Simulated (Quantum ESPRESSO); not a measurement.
MnCo under changes of volume

One of the cells (11.618 Å³/atom); the others are scaled copies at fixed shape and fractional positions:

```
Co Mn
1.0
     2.85360    0.00000    0.00000
     0.00000    2.85360    0.00000
     0.00000    0.00000    2.85360
Co Mn
1 1
Cartesian
  1.4268 1.4268 1.4268
  0.0000 0.0000 0.0000
```

The cell comes from a database or a generator and needn't be the stable form of this composition.

* Program: Quantum ESPRESSO 7.5
* Functional: LDA
* Potentials or basis: GBRV 1.5 LDA
* Cutoff: 762 eV
* Density cutoff: 6095 eV
* k mesh: 9 × 9 × 9
* Occupations: fermi-dirac, width 0.05 eV
* Spin: collinear spin, ferromagnetic start
* Starting moments: [2.0, 4.0] μB

```tsv
volume (Å³/atom)	energy over the lowest point (meV/atom)	pressure (GPa)	moment (μB per cell)
10.921	0.00	-5.7	3.94
11.154	?	?	?
11.386	29.15	-14.1	3.99
11.618	51.98	-17.5	4.02
11.851	79.54	-20.6	4.04
12.083	111.47	-23.4	4.05
12.316	147.19	-25.7	4.08
```

Question: What does the run at 11.154 Å³/atom give?

Answer: Energy over the lowest point 11.48 meV/atom; pressure -10.2 GPa; moment 3.96 μB per cell.

Worked out: A Birch-Murnaghan fit of order 3 (a polynomial in V^(-2/3)) to the other rows has its minimum at 10.64 Å³/atom, just outside them, with B0 = V·E''(V) = 237 GPa and B' = 4.0. It gives 11.65 meV/atom at 11.154 Å³/atom, against the run's 11.48, and -dE/dV = -10.1 GPa, against -10.2. A straight line through the other rows of the moment, of slope 0.0977 μB per Å³/atom, gives 3.97 μB, against the run's 3.96.

Energies are extrapolated to zero smearing.

Timing: 7 timed runs behind this (LDA single point; inputs of 2 atoms) took 16 to 25 s of wall time each (median 18 s), on 2 MPI ranks of Arm Neoverse V2. Launch command: `OMP_NUM_THREADS=1 mpirun -n 2 pw.x -nk 2 -in pw.in > pw.out`. The hosts were shared, so the times are rough.
